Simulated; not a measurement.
**S⁺ in [Ne] 3s2 3p3: an all-electron calculation**

Wanted: eigenvalues, radial structure and energy terms of the sulfur ion S+.

The numbers are computed with a radial shooting solver on a logarithmic mesh, Libxc functionals (non-relativistic Kohn-Sham, BLYP, spin-polarised, spherical densities, point nucleus; open shells are filled with parallel spins first), except any that are marked as measured or tabulated.

### 1 Starting point

```
element       : sulfur (Z = 16)
charge        : +1
electrons     : 15
configuration : [Ne] 3s2 3p3
```

Outer shells as boxes (Hund's rule):

S⁺
```
[Ne] core
3s [↑↓]
3p [↑ ][↑ ][↑ ]
```

### 2 The calculation

Input:

```text
Z 16
configuration [Ne] 3s2 3p3
relativity non-relativistic
functional b88,lyp
spin polarised
nucleus point
```

Q: Predict the outcome of this run.

The runs gave:

```
                        quantity                   value
                    total energy      -397.74894 hartree
exchange-correlation share of it                  6.37 %
                            −T/E                  0.9989
          highest occupied level       3p up, -17.587 eV
    most extended occupied level  3p up, <r> = 1.87 bohr
 radius at density 0.001 e/bohr³               3.68 bohr
    maxima of the radial density                       3
         ionisation energy, NIST        23.338 (exp.) eV
```

What this shows: 3 principal shells are occupied and 3 maxima appear in the radial density. The ratio −T/E is 0.9989; for a non-relativistic Coulomb system it is 1 up to the kinetic part of correlation. The top level binds by 17.587 eV, 75 % of the NIST ionisation energy of 23.338 eV; the potential of a semilocal functional falls off too fast, so its top eigenvalue is too shallow. Open shells are spherical and high-spin; term and fine-structure splittings are not resolved.

**Sources of the measured values.**

From NIST: ionisation energy of S⁺ 23.3379 eV.

Time and hardware: the run behind this needed 0.14 s (wall time) on one thread (processor not recorded).
